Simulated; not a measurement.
**ZrSnTe: lattice vibrations and screening**

This session takes ZrSnTe and sets out to relax to small forces and stress, compute the phonons at Γ and, if it has a gap, its response to an electric field and read the electric field gradients at the nuclei.

Computed with an electronic-structure code (DFT PBE, scalar-relativistic, plane waves, PAW, unless a step's input says otherwise).

2 further runs of the same task are left out: 2 set aside as unsound or not needed.

### Step 1. The starting structure

It takes space group P4/nmm (No. 129, tetragonal). Conventional cell: a = 4.104 Å, b = 4.104 Å, c = 8.800 Å, α = 90.00°, β = 90.00°, γ = 90.00°. Around Zr (site symmetry 4mm) lie 5 Te at 3.08 to 3.12 Å and 4 Sn at 3.10 Å. Sn (site symmetry -4m2) has 4 Sn at 2.90 Å and 4 Zr at 3.10 Å as nearest neighbours. Around Te (site symmetry 4mm) lie 5 Zr at 3.08 to 3.12 Å.

Structure file:

```xyz
6
Lattice="4.1039 0.0000 0.0000 0.0000 4.1039 0.0000 0.0000 0.0000 8.8001" Properties=species:S:1:pos:R:3 pbc="T T T"
Zr    2.0519    0.0000    2.3260
Zr    0.0000    2.0519    6.4742
Sn    0.0000    0.0000    0.0000
Sn    2.0519    2.0519    0.0000
Te    2.0519    0.0000    5.4470
Te    0.0000    2.0519    3.3532
```

It goes back to an entry of the Materials Project, which need not be the stable form.

It is the result of an earlier relaxation at this level (volume 24.70 Å³/atom; gap on the mesh: none (metal)).

### Step 2. Tight relaxation for the response runs, with the smearing for a metal

Response runs need a geometry at rest under their own mesh and occupations; hence this stricter relaxation.

File input.yaml:

```yaml
crystal:
  lattice:
    - [4.1038691205, 0.0, 0.0]
    - [0.0, 4.1038691205, 0.0]
    - [0.0, 0.0, 8.8001200856]
  atoms:
    - { symbol: Zr, position: [0.5, 0.0, 0.2643106243] }
    - { symbol: Zr, position: [0.0, 0.5, 0.7356893757] }
    - { symbol: Sn, position: [0.0, 0.0, 0.0] }
    - { symbol: Sn, position: [0.5, 0.5, 0.0] }
    - { symbol: Te, position: [0.5, 0.0, 0.6189642862] }
    - { symbol: Te, position: [0.0, 0.5, 0.3810357138] }
basis:
  ecutwfc: 420
kpoints:
  mp_grid: { grid: [10, 10, 4] }
hamiltonian:
  xc: pbe
scf:
  occupations: { method: fermi_dirac, width: 0.15 }
output:
  forces: true
  stress: true
  eigenvalues: true
relax:
  adjacent_minimum: "off"
  f_tol: 0.001
  max_steps: 60
  cell: { stress_tol: 0.01 }
```

Started as:

```
> dft run input.yaml --threads 2 --pin off --max-ram 5120MiB --backend cpu --events-out ev --progress --plain --runs-dir out
```

What it wrote:

```text
Warning: RAYON_NUM_THREADS=2 ignored (pool sized by the plan → 2); use --threads N
band count auto-derived: 52 (N_el = 84.0; filled up to band 42; 51 by the electrons, moments and atoms)
Engine: dft, x86_64-unknown-linux-gnu
Pseudopotentials: kind: paw
Pseudopotential: Zr, paw, valence charge 12, recommended cutoff 420 eV (normal), Zr.paw
Pseudopotential: Sn, paw, valence charge 14, recommended cutoff 420 eV (normal), Sn.paw
Pseudopotential: Te, paw, valence charge 16, recommended cutoff 420 eV (normal), Te.paw
Functional definition: PBE
  parameter kappa = 0.804
  parameter beta = 0.06672455060314922
  exchange = pbe_x(kappa = kappa, mu = beta*pi^2/3)
  correlation = pbe_c(beta = beta)
Crystal: 6 atoms, lattice volume = 148.209 Å³
Basis set: ecut = 420 eV, 2917 PW (Γ), exchange–correlation on 60×60×120 points (8 copies of the dense FFT grid, shifted against one another)
Bands: 52, of which v1, the nominal top of the filled ones, is band 42 counted from 1 (41 counted from 0)
Symmetry: 16 space group operations
Space group: P4/nmm (ITA 129), of the structure as read, at distance tolerance 5.3e-5 Å
k-points: 63 of 400
Non-local potential: Zr, projectors of the file, l = 0: 3, l = 1: 2, l = 2: 2, l = 3: 2
Non-local potential: Sn, projectors of the file, l = 0: 2, l = 1: 2, l = 2: 2, l = 3: 2
Non-local potential: Te, projectors of the file, l = 0: 2, l = 1: 2, l = 2: 2, l = 3: 2
PAW form: soft (Blöchl's): semilocal exchange-correlation on the pseudo side does not see the compensation charge
PAW one-centre angular grid: Zr, 590 points (default); XC on 64 Gauss nodes
PAW one-centre angular grid: Sn, 590 points (default); XC on 64 Gauss nodes
PAW one-centre angular grid: Te, 590 points (default); XC on 64 Gauss nodes
Initial density: superposition of atomic densities (neutral atoms: chi_scale 0, normalization atom), corrected by the library's trained network
Initial wavefunctions: pseudopotential atomic-orbital guess
Functional: x = pbe(κ = 0.804, μ = 0.2195149727645171), c = pbe(β = 0.06672455060314922)
SCF iter   1: F=—  HF=-34380.171072 eV  |F-HF|=—  |Δ(HF+E_count)|=         —  Δρ=3.09e-3  dr2=3.49e-2  ethr=1.77e-3  ⟨swp⟩=7.5  Hψ=13882  notcnv=0
preconditioner: auto → Kerker (q_TF=auto, 2.482 Å⁻¹)  [metal: Δε(μ)=0.019 eV  Ē_g=6.881 eV  σ=0.150 eV  W_gap=0.03  n_scr=38 (ndim 8)  ℏωp=16.1 eV  f_vac=0.000  D(μ)=1.75/eV (n_scr^D=4)]
SCF iter   2: F=—  HF=-34380.171693 eV  |F-HF|=—  |Δ(HF+E_count)|=   6.21e-4  Δρ=1.90e-3  dr2=1.76e-2  ethr=4.16e-5  ⟨swp⟩=1.5  Hψ=3867  notcnv=0
SCF iter   3: F=—  HF=-34380.171355 eV  |F-HF|=—  |Δ(HF+E_count)|=   3.38e-4  Δρ=3.62e-4  dr2=1.06e-3  ethr=2.10e-5  ⟨swp⟩=2.0  Hψ=3665  notcnv=0
SCF iter   4: F=—  HF=-34380.171232 eV  |F-HF|=—  |Δ(HF+E_count)|=   1.23e-4  Δρ=1.36e-4  dr2=1.90e-4  ethr=1.26e-6  ⟨swp⟩=2.0  Hψ=3629  notcnv=0
SCF iter   5: F=—  HF=-34380.171204 eV  |F-HF|=—  |Δ(HF+E_count)|=   2.87e-5  Δρ=5.48e-5  dr2=1.56e-5  ethr=2.26e-7  ⟨swp⟩=2.0  Hψ=3938  notcnv=0
SCF iter   6: F=—  HF=-34380.171205 eV  |F-HF|=—  |Δ(HF+E_count)|=   1.03e-6  Δρ=1.92e-5  dr2=9.80e-7  ethr=1.86e-8  ⟨swp⟩=2.0  Hψ=4212  notcnv=0
SCF iter   7: F=-34380.171205 eV  HF=-34380.171205 eV  |F-HF|=1.34e-9  |Δ(HF+E_count)|=   1.44e-7  Δρ=5.35e-6  dr2=6.35e-8  ethr=1.19e-10  ⟨swp⟩=5.5  Hψ=15183  notcnv=0
SCF 1 converged in 7 iterations: F = -34380.171205 eV  dr2 = 6.35e-8
relax step   1: F+E_penalty+E_count = -34380.17120477 eV  Δ(F+E_penalty+E_count) = +0.000e0 eV  max|allowed force component| = 1.217e-2 eV/Å  Δτ_max = 0.0000 Å  P = +0.076 GPa  Ω = 148.209 Å³  (7 SCF iters, dr2 threshold 1.00e-7 eV, accepted)
Crystal: 6 atoms, lattice volume = 148.493 Å³
Initial density: handed on by an earlier stage of this run
Initial wavefunctions: those handed on with the density
iter 1 solved again at ethr=8.95e-7 eV; its pass at ethr=3.10e-3 eV (dr2=7.52e-4 eV) is discarded
SCF iter   1: F=—  HF=-34380.171213 eV  |F-HF|=—  |Δ(HF+E_count)|=         —  Δρ=2.90e-4  dr2=7.91e-4  ethr=8.95e-7  ⟨swp⟩=2.7  Hψ=13394  notcnv=0
preconditioner: auto → Kerker (q_TF=auto, 2.481 Å⁻¹)  [metal: Δε(μ)=0.013 eV  Ē_g=6.887 eV  σ=0.150 eV  W_gap=0.02  n_scr=38 (ndim 8)  ℏωp=16.1 eV  f_vac=0.000  D(μ)=1.71/eV (n_scr^D=4)]
SCF iter   2: F=—  HF=-34380.171154 eV  |F-HF|=—  |Δ(HF+E_count)|=   5.91e-5  Δρ=1.86e-4  dr2=4.34e-4  ethr=8.95e-7  ⟨swp⟩=1.0  Hψ=3276  notcnv=0
SCF iter   3: F=—  HF=-34380.171082 eV  |F-HF|=—  |Δ(HF+E_count)|=   7.22e-5  Δρ=5.03e-5  dr2=2.91e-5  ethr=5.16e-7  ⟨swp⟩=2.0  Hψ=3801  notcnv=0
SCF iter   4: F=—  HF=-34380.171081 eV  |F-HF|=—  |Δ(HF+E_count)|=   1.24e-6  Δρ=2.48e-5  dr2=2.55e-6  ethr=3.47e-8  ⟨swp⟩=2.0  Hψ=3770  notcnv=0
SCF iter   5: F=—  HF=-34380.171080 eV  |F-HF|=—  |Δ(HF+E_count)|=   4.43e-7  Δρ=5.63e-6  dr2=8.03e-8  ethr=3.04e-9  ⟨swp⟩=2.1  Hψ=4156  notcnv=0
SCF iter   6: F=-34380.171080 eV  HF=-34380.171080 eV  |F-HF|=1.46e-11  |Δ(HF+E_count)|=   4.49e-9  Δρ=1.69e-6  dr2=5.73e-9  ethr=1.88e-11  ⟨swp⟩=6.8  Hψ=13240  notcnv=0
SCF 2 converged in 6 iterations: F = -34380.171080 eV  dr2 = 5.73e-9
relax step   2: F+E_penalty+E_count = -34380.17108028 eV  Δ(F+E_penalty+E_count) = +1.245e-4 eV  max|allowed force component| = 2.614e-2 eV/Å  Δτ_max = 0.0033 Å  P = -0.086 GPa  Ω = 148.493 Å³  energy of the carried Pulay correction = -5.663e-5 eV  (6 SCF iters, dr2 threshold 1.58e-8 eV, rejected (line search))
Crystal: 6 atoms, lattice volume = 148.353 Å³
iter 1 solved again at ethr=4.06e-7 eV; its pass at ethr=3.10e-3 eV (dr2=3.41e-4 eV) is discarded
SCF iter   1: F=—  HF=-34380.171286 eV  |F-HF|=—  |Δ(HF+E_count)|=         —  Δρ=1.86e-4  dr2=3.56e-4  ethr=4.06e-7  ⟨swp⟩=2.1  Hψ=11884  notcnv=0
preconditioner: auto → Kerker (q_TF=auto, 2.482 Å⁻¹)  [metal: Δε(μ)=0.011 eV  Ē_g=6.887 eV  σ=0.150 eV  W_gap=0.02  n_scr=38 (ndim 8)  ℏωp=16.1 eV  f_vac=0.000  D(μ)=1.71/eV (n_scr^D=4)]
SCF iter   2: F=—  HF=-34380.171262 eV  |F-HF|=—  |Δ(HF+E_count)|=   2.35e-5  Δρ=1.22e-4  dr2=2.02e-4  ethr=4.06e-7  ⟨swp⟩=1.0  Hψ=3276  notcnv=0
SCF iter   3: F=—  HF=-34380.171230 eV  |F-HF|=—  |Δ(HF+E_count)|=   3.23e-5  Δρ=3.62e-5  dr2=8.75e-6  ethr=2.41e-7  ⟨swp⟩=2.0  Hψ=3823  notcnv=0
SCF iter   4: F=—  HF=-34380.171232 eV  |F-HF|=—  |Δ(HF+E_count)|=   1.42e-6  Δρ=1.47e-5  dr2=8.71e-7  ethr=1.04e-8  ⟨swp⟩=2.0  Hψ=3701  notcnv=0
SCF iter   5: F=—  HF=-34380.171230 eV  |F-HF|=—  |Δ(HF+E_count)|=   1.67e-6  Δρ=4.33e-6  dr2=6.07e-8  ethr=1.04e-9  ⟨swp⟩=2.7  Hψ=5576  notcnv=0
SCF iter   6: F=—  HF=-34380.171230 eV  |F-HF|=—  |Δ(HF+E_count)|=   2.79e-9  Δρ=1.61e-6  dr2=5.35e-9  ethr=7.22e-11  ⟨swp⟩=2.0  Hψ=4830  notcnv=0
SCF iter   7: F=—  HF=-34380.171230 eV  |F-HF|=—  |Δ(HF+E_count)|=  9.02e-10  Δρ=4.80e-7  dr2=3.73e-10  ethr=6.37e-12  ⟨swp⟩=2.0  Hψ=4790  notcnv=0
SCF iter   8: F=—  HF=-34380.171230 eV  |F-HF|=—  |Δ(HF+E_count)|=  5.09e-11  Δρ=1.36e-7  dr2=4.38e-11  ethr=1.00e-12  ⟨swp⟩=2.0  Hψ=5411  notcnv=0
SCF iter   9: F=-34380.171230 eV  HF=-34380.171230 eV  |F-HF|=7.28e-12  |Δ(HF+E_count)|=  1.46e-11  Δρ=3.29e-8  dr2=2.21e-12  ethr=1.00e-12  ⟨swp⟩=5.2  Hψ=14552  notcnv=0
SCF 3 converged in 9 iterations: F = -34380.171230 eV  dr2 = 2.21e-12
relax step   3: F+E_penalty+E_count = -34380.17122990 eV  Δ(F+E_penalty+E_count) = -2.513e-5 eV  max|allowed force component| = 2.272e-3 eV/Å  Δτ_max = 0.0009 Å  P = -0.005 GPa  Ω = 148.353 Å³  energy of the carried Pulay correction = -2.867e-5 eV  (9 SCF iters, accepted)
Crystal: 6 atoms, lattice volume = 148.337 Å³
iter 1 solved again at ethr=4.38e-9 eV; its pass at ethr=3.10e-3 eV (dr2=3.68e-6 eV) is discarded
SCF iter   1: F=—  HF=-34380.171231 eV  |F-HF|=—  |Δ(HF+E_count)|=         —  Δρ=2.13e-5  dr2=3.94e-6  ethr=4.38e-9  ⟨swp⟩=2.0  Hψ=12131  notcnv=0
preconditioner: auto → Kerker (q_TF=auto, 2.482 Å⁻¹)  [metal: Δε(μ)=0.012 eV  Ē_g=6.890 eV  σ=0.150 eV  W_gap=0.02  n_scr=38 (ndim 8)  ℏωp=16.1 eV  f_vac=0.000  D(μ)=1.71/eV (n_scr^D=4)]
SCF iter   2: F=—  HF=-34380.171234 eV  |F-HF|=—  |Δ(HF+E_count)|=   2.69e-6  Δρ=1.30e-5  dr2=1.97e-6  ethr=4.38e-9  ⟨swp⟩=1.0  Hψ=3276  notcnv=0
SCF iter   3: F=—  HF=-34380.171234 eV  |F-HF|=—  |Δ(HF+E_count)|=   2.78e-7  Δρ=3.35e-6  dr2=1.17e-7  ethr=2.35e-9  ⟨swp⟩=2.0  Hψ=3740  notcnv=0
SCF iter   4: F=—  HF=-34380.171234 eV  |F-HF|=—  |Δ(HF+E_count)|=   1.50e-8  Δρ=1.37e-6  dr2=1.19e-8  ethr=1.40e-10  ⟨swp⟩=2.0  Hψ=3766  notcnv=0
SCF iter   5: F=—  HF=-34380.171234 eV  |F-HF|=—  |Δ(HF+E_count)|=   1.70e-9  Δρ=4.45e-7  dr2=5.89e-10  ethr=1.41e-11  ⟨swp⟩=2.0  Hψ=3931  notcnv=0
SCF iter   6: F=-34380.171234 eV  HF=-34380.171234 eV  |F-HF|=7.28e-12  |Δ(HF+E_count)|=  2.18e-11  Δρ=1.39e-7  dr2=3.84e-11  ethr=1.00e-12  ⟨swp⟩=4.9  Hψ=11044  notcnv=0
SCF 4 converged in 6 iterations: F = -34380.171234 eV  dr2 = 3.84e-11
relax step   4: F+E_penalty+E_count = -34380.17123373 eV  Δ(F+E_penalty+E_count) = -3.827e-6 eV  max|allowed force component| = 9.641e-4 eV/Å  Δτ_max = 0.0003 Å  P = +0.004 GPa  Ω = 148.337 Å³  energy of the carried Pulay correction = -2.544e-5 eV  (6 SCF iters, dr2 threshold 3.23e-10 eV, accepted)
Initial wavefunctions: pseudopotential atomic-orbital guess (no wavefunctions were taken with the density)
iter 1 solved again at ethr=5.48e-8 eV; its pass at ethr=3.10e-3 eV (dr2=4.61e-5 eV) is discarded
SCF iter   1: F=—  HF=-34380.171258 eV  |F-HF|=—  |Δ(HF+E_count)|=         —  Δρ=1.12e-6  dr2=4.55e-10  ethr=5.48e-8  ⟨swp⟩=4.0  Hψ=23982  notcnv=0
eigensolver tolerance schedule: the retry pair's looser diagonalisation over-reported the residual by 101148.46 of it (diagonalisation noise at an unbounded share of the residual, at the tolerance the schedule requests for it); recorded, not acted on — ethr = c·dr2/N_el stays at c = 1.0e-1
SCF iter   2: F=—  HF=-34380.171262 eV  |F-HF|=—  |Δ(HF+E_count)|=   3.90e-6  Δρ=5.76e-7  dr2=9.50e-11  ethr=1.00e-12  ⟨swp⟩=4.2  Hψ=9144  notcnv=0
SCF iter   3: F=—  HF=-34380.171262 eV  |F-HF|=—  |Δ(HF+E_count)|=  1.46e-10  Δρ=1.92e-7  dr2=1.87e-11  ethr=1.00e-12  ⟨swp⟩=1.0  Hψ=3276  notcnv=0
SCF iter   4: F=—  HF=-34380.171262 eV  |F-HF|=—  |Δ(HF+E_count)|=  3.64e-11  Δρ=3.94e-8  dr2=2.74e-12  ethr=1.00e-12  ⟨swp⟩=1.0  Hψ=3276  notcnv=0
iter 5 did not close the SCF: its close was put off for the readings that it lacked (scf_convergence_deferred on its scf_iter line)
SCF iter   5: F=-34380.171262 eV  HF=-34380.171262 eV  |F-HF|=0.00e0  |Δ(HF+E_count)|=  7.28e-12  Δρ=1.24e-8  dr2=5.14e-13  ethr=1.00e-12  ⟨swp⟩=1.0  Hψ=3276  notcnv=0
iter 6 did not close the SCF: its close was put off for the readings that it lacked (scf_convergence_deferred on its scf_iter line)
SCF iter   6: F=-34380.171262 eV  HF=-34380.171262 eV  |F-HF|=2.18e-11  |Δ(HF+E_count)|=  1.46e-11  Δρ=4.13e-9  dr2=1.09e-13  ethr=1.00e-12  ⟨swp⟩=1.0  Hψ=3276  notcnv=0
iter 7 did not close the SCF: its close was put off for the readings that it lacked (scf_convergence_deferred on its scf_iter line)
SCF iter   7: F=-34380.171262 eV  HF=-34380.171262 eV  |F-HF|=0.00e0  |Δ(HF+E_count)|=  1.46e-11  Δρ=1.32e-9  dr2=1.51e-14  ethr=1.00e-12  ⟨swp⟩=1.0  Hψ=3276  notcnv=0
iter 8 did not close the SCF: its close was put off for the readings that it lacked (scf_convergence_deferred on its scf_iter line)
SCF iter   8: F=-34380.171262 eV  HF=-34380.171262 eV  |F-HF|=1.46e-11  |Δ(HF+E_count)|=  7.28e-12  Δρ=5.15e-10  dr2=1.74e-15  ethr=1.00e-12  ⟨swp⟩=1.0  Hψ=3276  notcnv=0
SCF iter   9: F=-34380.171262 eV  HF=-34380.171262 eV  |F-HF|=7.28e-12  |Δ(HF+E_count)|=  1.46e-11  Δρ=1.40e-10  dr2=3.00e-17  ethr=1.00e-12  ⟨swp⟩=2.5  Hψ=8891  notcnv=0
SCF 5 converged in 9 iterations: F = -34380.171262 eV  dr2 = 3.00e-17
relax step   5: F+E_penalty+E_count = -34380.17126152 eV  Δ(F+E_penalty+E_count) = -2.779e-5 eV  max|allowed force component| = 9.673e-4 eV/Å  Δτ_max = 0.0000 Å  P = +0.004 GPa  Ω = 148.337 Å³  stress off target by 4.21e-3 GPa  SCF on the basis re-selected at this cell (its energy is not comparable with the rows above)  (9 SCF iters)
basis re-selected at this cell: Δ(F+E_penalty+E_count) = -2.779e-5 eV, ΔP = -0.000 GPa vs the last step (what re-selecting the basis moved, of the pressure what is left beyond the Pulay correction that the steps carried, after the strain that the cell walked since its last selection, with what the two solves' SCF thresholds leave and, on support functions, any second-order correction that the steps lacked; it is no measure of the basis error at this ecutwfc). This SCF's stress stands 4.21e-3 GPa from its target on what of the cell is left free (relax.cell.stress_tol is 1.00e-2 GPa) and its largest allowed force component is 9.67e-4 eV/Å (relax.f_tol is 1.00e-3 eV/Å): within both
SCF converged after 9 iterations
Free energy (F): -34380.171262 eV
Harris-Foulkes:  -34380.171262 eV  (|F-HF|=7.28e-12)
Internal energy: -34380.038614 eV  (E = F + TS)
E sigma→0 (E₀):  -34380.104938 eV
Entropy (-TS):   -0.132647 eV (-22.108 meV/atom)
Fermi energy:    13.240110 eV
--- Per-component energies (eV) ---
  E_band       = -730.891346
  E_kinetic    = 1403.021390
  E_local      = -4871.529130  (includes V_loc(G=0)·N_el)
  E_nonlocal   = -523.551701
  E_hartree    = 2843.102815
  E_xc         = -1338.181502
  E_vxc        = -784.680901  (∫ρ·V_xc dr)
  E_paw        = -23511.066006  (= ΣΔE_a)
  E_vpaw       = -1640.356344  (= ΣTr[D̂ρ^β])
  E_aug_tail   = -0.000291  (compensation charges beyond the density's cutoff)
  E_ewald      = -8381.834190
  E_smearing   = -0.132647  (= −TS)
  E_closure    = -0.000000  (closes the sum)
  Σ components = -34380.171262   (vs F -34380.171262, Δ=0.00e0)
--- Forces (eV/Å), atoms counted from 1 ---
  atom   1  Zr     0.00000000     0.00000000    -0.00096728
  atom   2  Zr     0.00000000     0.00000000     0.00096728
  atom   3  Sn     0.00000000     0.00000000    -0.00000000
  atom   4  Sn     0.00000000     0.00000000     0.00000000
  atom   5  Te     0.00000000     0.00000000    -0.00089524
  atom   6  Te     0.00000000     0.00000000     0.00089524
  max |Σ_I F_I| component: 0.00e0 eV/Å
--- Stress (GPa, compression-positive) ---
        0.004214       0.000000       0.000000
        0.000000       0.004214       0.000000
        0.000000       0.000000       0.002387
  P = ⅓ Tr σ = 0.0036 GPa (0.036 kbar)
--- Band table (eV; the first three rows and the last of 63) ---
  k-point 0: bands = ["-36.5579", "-36.5577", "-24.0199", "-24.0107", "-24.0087", "-24.0036", "-24.0001", "-24.0001", "-23.9969", "-23.9908", "-23.9908", "-23.9908", "-14.5912", "-14.5912", "-14.5906", "-14.5906", "-14.5387", "-14.5243", "-8.6615", "-8.4492", "-8.2963", "-8.2322", "-8.2322", "-8.0531", "-8.0531", "-8.0480", "-7.9817", "-7.8515", "0.2942", "1.9295", "2.6447", "8.7452", "8.7750", "9.9214", "10.0362", "10.0362", "10.7872", "10.7872", "11.4837", "12.1332", "12.1332", "12.8096", "13.3148", "13.4332", "13.8669", "13.9489", "14.0745", "14.0745", "15.6644", "16.3393", "16.3393", "16.7673"]
  k-point 1: bands = ["-36.5579", "-36.5577", "-24.0199", "-24.0107", "-24.0087", "-24.0036", "-24.0001", "-24.0001", "-23.9969", "-23.9908", "-23.9908", "-23.9908", "-14.5919", "-14.5919", "-14.5899", "-14.5899", "-14.5374", "-14.5256", "-8.6615", "-8.4492", "-8.2963", "-8.2322", "-8.2322", "-8.0531", "-8.0531", "-8.0480", "-7.9818", "-7.8515", "0.3327", "1.7520", "2.8063", "8.1070", "9.7175", "9.9413", "10.0418", "10.0418", "10.7614", "10.7614", "11.3863", "12.1403", "12.1483", "12.1483", "13.5047", "13.6004", "13.8688", "13.9469", "14.1972", "14.1972", "15.5790", "16.1032", "16.1032", "16.7405"]
  k-point 2: bands = ["-36.5578", "-36.5578", "-24.0199", "-24.0107", "-24.0087", "-24.0036", "-24.0001", "-24.0001", "-23.9969", "-23.9908", "-23.9908", "-23.9908", "-14.5923", "-14.5923", "-14.5895", "-14.5895", "-14.5356", "-14.5273", "-8.6615", "-8.4492", "-8.2963", "-8.2322", "-8.2322", "-8.0531", "-8.0531", "-8.0480", "-7.9818", "-7.8515", "0.3759", "1.6080", "2.9305", "7.8674", "9.9625", "10.0476", "10.0476", "10.7360", "10.7360", "10.8560", "10.9406", "11.2974", "12.1628", "12.1628", "13.7019", "13.8283", "13.8707", "13.9447", "14.3469", "14.3469", "15.4108", "15.8532", "15.8532", "16.7200"]
  k-point 62: bands = ["-36.5543", "-36.5543", "-24.0166", "-24.0166", "-24.0020", "-24.0020", "-24.0017", "-24.0017", "-23.9921", "-23.9921", "-23.9904", "-23.9904", "-14.6313", "-14.6313", "-14.6310", "-14.6310", "-14.5215", "-14.5215", "-8.4453", "-8.4453", "-8.2569", "-8.2569", "-8.2141", "-8.2141", "-8.0360", "-8.0360", "-7.9638", "-7.9638", "1.8619", "1.8619", "6.2047", "6.2047", "7.8609", "7.8609", "7.9083", "7.9083", "10.3331", "10.3331", "10.4049", "10.4049", "11.1979", "11.1979", "14.4746", "14.4746", "15.0187", "15.0187", "15.1372", "15.1372", "15.5416", "15.5416", "16.5496", "16.5496"]
--- Relaxed structure (4 steps of the walk, 3 accepted, 1 SCFs on fresh bases) ---
  F+E_penalty+E_count = -34380.17126152 eV   max|allowed force component| = 9.673e-4 eV/Å   (the final SCF, on the basis selected at the relaxed cell)
  cell:  # Å, volume = 148.3367 Å³
    - [4.105444269374317, -5.834032195180763e-37, 0.0]
    - [0.0, 4.105444269374317, 0.0]
    - [0.0, 0.0, 8.80092289899852]
  atoms:
    - { symbol: Zr, position: [0.49999999999999994, 0.0, 0.264437275991074] }
    - { symbol: Zr, position: [-8.020197734525694e-38, 0.49999999999999994, 0.735562724008926] }
    - { symbol: Sn, position: [-3.4372276005110126e-38, 1.1457425335036706e-38, -3.0639376462080335e-34] }
    - { symbol: Sn, position: [0.49999999999999994, 0.49999999999999994, 4.37705378029719e-35] }
    - { symbol: Te, position: [0.49999999999999994, 1.1457425335036707e-38, 0.6191005439717623] }
    - { symbol: Te, position: [5.728712667518351e-38, 0.49999999999999994, 0.38089945602823766] }
```

Wall time 3.1 min (2 threads of an x86-64 CPU, shared host); peak memory 0.73 GiB.

The steps of the relaxation:

```
step  E - E(step 1) (eV/cell)  largest force component (eV/Å)  pressure (GPa)  volume (Å³)
   1                   0.0000                          0.0122            0.08       148.21
   2                   0.0001                          0.0261           -0.09       148.49
   3                   0.0000                          0.0023            0.00       148.35
   4                   0.0000                          0.0010            0.00       148.34
   5                  -0.0001                          0.0010            0.00       148.34
```

Step 1 is the start. Step 5 repeats the geometry before it on a plane-wave basis chosen anew for that cell, so its energy need not be comparable with the rows above. Step 2 was tried and not accepted.

|  | before | after | change |
| --- | --- | --- | --- |
| a (Å) | 4.104 | 4.105 | 0.0 % |
| b (Å) | 4.104 | 4.105 | 0.0 % |
| c (Å) | 8.800 | 8.801 | 0.0 % |
| volume (Å³/atom) | 24.70 | 24.72 | +0.1 % |
| shortest distance (Å) | 2.902 | 2.903 | 0.0 % |
| space group (0.01 Å) | P4/nmm | P4/nmm | same |

The run keeps the 16 symmetry operations of the start, so it could not have lowered the symmetry.

(Continued in part 2 of 2.)
